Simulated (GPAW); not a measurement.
# GeCN2 (R-3m) in GPAW: equation of state with r2SCAN

Aim: the equation of state of GeCN2 with r2SCAN.

Program: GPAW 26.7.0. These are calculated values, not measurements. Logs are shortened: lines on timing, memory, paths and dates and some standing lists are left out, and cuts for length are marked. The log counts tension as positive stress, the text compression.

### Step 1. The structure

Symmetry: R-3m, No. 166, trigonal system. The conventional cell has a = 3.588 Å, b = 3.588 Å, c = 14.766 Å, α = 90.00°, β = 90.00°, γ = 120.00°. Around Ge (site symmetry -3m) lie 6 N at 2.40 Å. N (site symmetry 3m) has 1 C at 1.24 Å as nearest neighbours. Around C (site symmetry -3m) lie 2 N at 1.24 Å.

The cell comes from a database or a generator and needn't be the stable form of this composition.

### Step 2. Equation of state, r2SCAN

Contents of run.py:

```python
from ase import Atoms
from ase.eos import EquationOfState
from ase.io import Trajectory
from ase.units import GPa
from ase.parallel import parprint
from gpaw import GPAW, PW

atoms = Atoms(['Ge', 'N', 'N', 'C'],
              cell=[[1.7937903697, 1.0356453528, 4.9219572124],
                    [-1.7937903697, 1.0356453528, 4.9219572124],
                    [0.0, -2.0712907056, 4.9219572124]],
              scaled_positions=[[0.0, 0.0, 0.0],
                                [0.5839044, 0.5839044, 0.5839044],
                                [0.4160956, 0.4160956, 0.4160956],
                                [0.5, 0.5, 0.5]],
              pbc=True)

traj = Trajectory('eos.traj', 'w')
volumes, energies = [], []
for x in [0.94, 0.96, 0.98, 1.0, 1.02, 1.04, 1.06]:
    a = atoms.copy()
    a.set_cell(atoms.cell * x**(1 / 3), scale_atoms=True)
    calc = GPAW(mode=PW(800),
                xc='MGGA_X_R2SCAN+MGGA_C_R2SCAN',
                kpts={'size': (6, 6, 6), 'gamma': True},
                occupations={'name': 'fermi-dirac', 'width': 0.05},
                nbands=20,
                convergence={'density': 1e-05, 'energy': 1e-05},
                maxiter=150,
                txt=f'eos-{x:.2f}.txt')
    a.calc = calc
    energies.append(a.get_potential_energy(force_consistent=True))
    volumes.append(a.get_volume())
    p = -a.get_stress()[:3].mean() / GPa
    calc.write(f'eos-{x:.2f}.gpw')
    traj.write(a)
    parprint(f'{x:.2f} {volumes[-1]:10.4f} A^3 {energies[-1]:14.6f} eV {p:9.3f} GPa', flush=True)

v0, e0, B = EquationOfState(volumes, energies, eos='birchmurnaghan').fit()
parprint(f'V0 = {v0:.4f} A^3, E0 = {e0:.6f} eV, B0 = {B / GPa:.2f} GPa')
```

Potentials or basis: GPAW PAW data sets (gpaw-data 1.2.1), pw.

Launch:

```
$ OMP_NUM_THREADS=1 mpirun -n 4 gpaw python run.py
```

Output:

```text
__  _  _
 | _ |_)|_||  |
 |__||  | ||/\| - 26.7.0

Input parameters:
  mode=PW(ecut=800.0),
  convergence={'density': 1e-05, 'energy': 1e-05},
  kpts=MonkhorstPack(size=(6, 6, 6), gamma=True),
  maxiter=150,
  nbands=20,
  occupations=Occupations(name='fermi-dirac', width=0.05),
  xc=XC(name='MGGA_X_R2SCAN+MGGA_C_R2SCAN')

Diagonalizing LCAO Hamiltonian
Converting LCAO to pw mode

       N

       C
       N

       Ge

Atoms  # Å, Bohr magnetons
|   | symbol |         x |         y |        z |    initial magnetic moments |
|---|--------|-----------|-----------|----------|-----------------------------|
| 0 |     Ge |  0.000000 |  0.000000 | 0.000000 | ( 0.0000,  0.0000,  0.0000) |
| 1 |      N | -0.000000 | -0.000000 | 8.445852 | ( 0.0000,  0.0000,  0.0000) |
| 2 |      N | -0.000000 |  0.000000 | 6.018591 | ( 0.0000,  0.0000,  0.0000) |
| 3 |      C |  0.000000 |  0.000000 | 7.232221 | ( 0.0000,  0.0000,  0.0000) |

Unit cell  # Å
| periodic |         x |         y |        z |  lengths |    angles |
|----------|-----------|-----------|----------|----------|-----------|
|      yes |  1.757172 |  1.014504 | 4.821481 | 5.231018 | 39.256253 |
|      yes | -1.757172 |  1.014504 | 4.821481 | 5.231018 | 39.256253 |
|      yes |  0.000000 | -2.029008 | 4.821481 | 5.231018 | 39.256253 |

Number of symmetries: 12
Symmetry operations  # r_c * U_cc + t_c -> r_c
|    | kind |            matrix            |
|----|------|------------------------------|
|  0 |  E   |  1, 0, 0,  0, 1, 0,  0, 0, 1 |
|  1 |  σ   |  1, 0, 0,  0, 0, 1,  0, 1, 0 |
|  2 |  σ   |  0, 1, 0,  1, 0, 0,  0, 0, 1 |
|  3 |  C3  |  0, 1, 0,  0, 0, 1,  1, 0, 0 |
|  4 |  C3  |  0, 0, 1,  1, 0, 0,  0, 1, 0 |
|  5 |  σ   |  0, 0, 1,  0, 1, 0,  1, 0, 0 |
|  6 |  C2  |  0, 0,-1,  0,-1, 0, -1, 0, 0 |
|  7 |  S6  |  0, 0,-1, -1, 0, 0,  0,-1, 0 |
|  8 |  S6  |  0,-1, 0,  0, 0,-1, -1, 0, 0 |
|  9 |  C2  |  0,-1, 0, -1, 0, 0,  0, 0,-1 |
| 10 |  C2  | -1, 0, 0,  0, 0,-1,  0,-1, 0 |
| 11 |  i   | -1, 0, 0,  0,-1, 0,  0, 0,-1 |

BZ-sampling:
  Number of BZ points: 216
  Number of IBZ points: 32

  Monkhorst-Pack size: [6, 6, 6]
  Monkhorst-Pack shift: [0.08333333333333333, 0.08333333333333333, 0.08333333333333333]

K-points  # in reciprocal-cell coordinates
|     |                                coordinates |     weight |
|-----|--------------------------------------------|------------|
|   0 | (  0.00000000,   0.00000000,   0.00000000) | 0.00462963 |
|   1 | (  0.16666667,   0.00000000,  -0.16666667) | 0.02777778 |
|   2 | (  0.16666667,   0.00000000,   0.00000000) | 0.02777778 |
|   3 | (  0.16666667,   0.16666667,  -0.16666667) | 0.02777778 |
|   4 | (  0.16666667,   0.16666667,   0.00000000) | 0.02777778 |
|   5 | (  0.16666667,   0.16666667,   0.16666667) | 0.00925926 |
|   6 | (  0.33333333,  -0.16666667,  -0.16666667) | 0.02777778 |
|   7 | (  0.33333333,   0.00000000,  -0.33333333) | 0.02777778 |
|   8 | (  0.33333333,   0.00000000,  -0.16666667) | 0.05555556 |
|   9 | (  0.33333333,   0.00000000,   0.00000000) | 0.02777778 |
| ... |                                            |            |
|  31 | (  0.50000000,   0.50000000,   0.50000000) | 0.00462963 |

Plane wave coefficients: 2668
Cutoff: 800.0 eV

Spin-components: 1 (collinear spins)
Bands:           20
Projectors:      20
Spin-degeneracy: 2
Datatype:        complex128

Parallelization:
  kpt:    4
  domain: 1
  band:   1

Density:
  Valence electrons: 18.0
  Components: 1
  Grid points: [35 35 35]
  Charge: 0.0  # |e|

Potential:
  Grid points: [35 35 35]

species:
  Ge:
    name:    Germanium
    Z:       32.0
    valence: 4
    core:    28
    charge:  0.0  # [|e|]
    compensation charges:
      type: gauss
      rc: 0.32  # [Å]
      lmax: 2
    cutoffs:
      filter: 1.77  # [Å]
      core: 3.42  # [Å]
    projectors
    | kind |    occ | energy [eV] | rcut [Å] |
    |------|--------|-------------|----------|
    |   4s |  2.000 |     -11.726 |    1.005 |
    |   4p |  2.000 |      -3.896 |    1.005 |
    |    s |        |      15.485 |    1.005 |
    |    p |        |      23.315 |    1.005 |
    |    d |        |       0.000 |    1.005 |

    Using partial waves for Ge as LCAO basis

  N:
    name:    Nitrogen
    Z:       7.0
    valence: 5
    core:    2
    charge:  0.0  # [|e|]
    compensation charges:
      type: gauss
      rc: 0.18  # [Å]
      lmax: 2
    cutoffs:
      filter: 1.11  # [Å]
      core: 0.96  # [Å]
    projectors
    | kind |    occ | energy [eV] | rcut [Å] |
    |------|--------|-------------|----------|
    |   2s |  2.000 |     -18.583 |    0.603 |
    |   2p |  3.000 |      -7.089 |    0.529 |
    |    s |        |       8.629 |    0.603 |
    |    p |        |      20.123 |    0.529 |
    |    d |        |       0.000 |    0.577 |

    Using partial waves for N as LCAO basis

  C:
    name:    Carbon
    Z:       6.0
    valence: 4
    core:    2
    charge:  0.0  # [|e|]
    compensation charges:
      type: gauss
      rc: 0.20  # [Å]
      lmax: 2
    cutoffs:
      filter: 1.14  # [Å]
      core: 1.14  # [Å]
    projectors
    | kind |    occ | energy [eV] | rcut [Å] |
    |------|--------|-------------|----------|
    |   2s |  2.000 |     -13.751 |    0.635 |
    |   2p |  2.000 |      -5.284 |    0.635 |
    |    s |        |      13.461 |    0.635 |
    |    p |        |      21.927 |    0.635 |
    |    d |        |       0.000 |    0.635 |

    Using partial waves for C as LCAO basis

Reference energy: -61088.708976  # eV

eigensolver:
  PPCG
  Converge bands: occupied
  niter=2

density mixing:
  MSR1-Mixer
  Pratt-step length: 0.05
  Maximum mixing coefficient: 0.75
  Old densities: 10
  SVD Regularization: 0.005
  Good broyden scale: 1.0
  Trust region scale: 1.0
  Backstep threshold: 4.0
  History deletion threshold: 6.0
  Fourier metric: weight=20.0, sigma=0.015

occupation numbers:
  Fermi-Dirac:
    width: 0.0500  # eV

poisson solver:
  ecut: 6400.0  # eV

xc functional:
  name: MGGA_X_R2SCAN+MGGA_C_R2SCAN with 2 nearest neighbor stencil

convergence criteria:
[... 6 lines left out ...]
|iter     | |      energy | eigst |  dens |
|---------|-|-------------|-------|-------|
|iter:   1| |  -48.042413 | +0.41 |       |
|iter:   2| |  -41.450432 | -1.30 | -0.71 |
|iter:   3| |  -39.354110 | -0.76 | -0.76 |
|iter:   4| |  -39.362265 | -2.14 | -1.40 |
|iter:   5| |  -39.361873 | -2.71 | -1.71 |
|iter:   6| |  -39.361027 | -3.40 | -1.97 |
|iter:   7| |  -39.361187 | -4.64 | -2.86 |
|iter:   8| |  -39.361197c| -6.14 | -3.42 |
|iter:   9| |  -39.361199c| -7.26 | -3.97 |
|iter:  10| |  -39.361199c| -8.04c| -4.99 |
|iter:  11| |  -39.361199c| -8.72c| -5.53c|

Converged in 11 steps
Energy contributions relative to reference atoms: (reference = -61088.708976)

Energy contributions:
  Kinetic:          33.695646
  Coulomb:         -33.775416
  Zero:              0.120188
  External:          0.000000
  Xc:              -39.401616
  Entropy:          -0.000002
  Spinorbit:         0.000000
  ----------------------------
  Free energy:     -39.361200
  Extrapolated:    -39.361199

dipole moment: (-0.000000, -0.000000, -47.639359)  # |e|*Ang

Fermi level: 5.961
Eigenvalues  # (at kpt = [0.000, 0.000, 0.000])
| band index |      eig [eV] | occ [0-2] |
|------------|---------------|-----------|
|          0 |       -15.712 |     2.000 |
|          1 |       -13.355 |     2.000 |
|          2 |        -6.339 |     2.000 |
|          3 |        -0.836 |     2.000 |
|          4 |        -0.601 |     2.000 |
|          5 |        -0.601 |     2.000 |
[... 9 lines left out ...]
|         15 |        16.142 |     0.000 |
|         16 |        16.568 |     0.000 |
|        ... |               |           |
|         19 |        20.653 |     0.000 |

Gap: 0.964 eV
Transition (v -> c):
  (s=0, k=29, n=8, [0.50, 0.50, 0.17]) -> (s=0, k=31, n=9, [0.50, 0.50, 0.50])
Direct/indirect transitions are different
Direct gap: 1.957 eV
Transition at: (s=0, k=31, n=8, [0.50, 0.50, 0.50])

Stress tensor  # eV/Ang^3
|         x |         y |         z |
|-----------|-----------|-----------|
| -0.003225 | -0.000000 | -0.000000 |
|  0.000000 | -0.003225 |  0.000000 |
| -0.000000 |  0.000000 | -0.081092 |

# Writing to eos-0.94.gpw (mode='')
```

Run time: 5.8 min. Hardware: 4 MPI ranks of Arm Neoverse V2, shared host; peak memory 0.53 GiB.

Results:

- Equilibrium volume: 13.35 Å³/atom (rough: see the caveat)
- Bulk modulus at fixed shape and positions: 143 GPa (rough)

Energy against volume, from the lowest point:
```
volume (Å³/atom)  energy (meV/atom)
          12.893               7.06
          13.167               0.90
          13.441               0.00
          13.716               3.91
          13.990              12.51
          14.264              24.78
          14.538              40.60
```

Caveat: the cell was scaled at fixed shape and fractional positions, which overstates the stiffness of a crystal with free parameters, most of all of layers and chains; the PAW data sets were made with another functional, which shifts forces and pressure a little; the program warned that so skewed a cell can give wrong results.
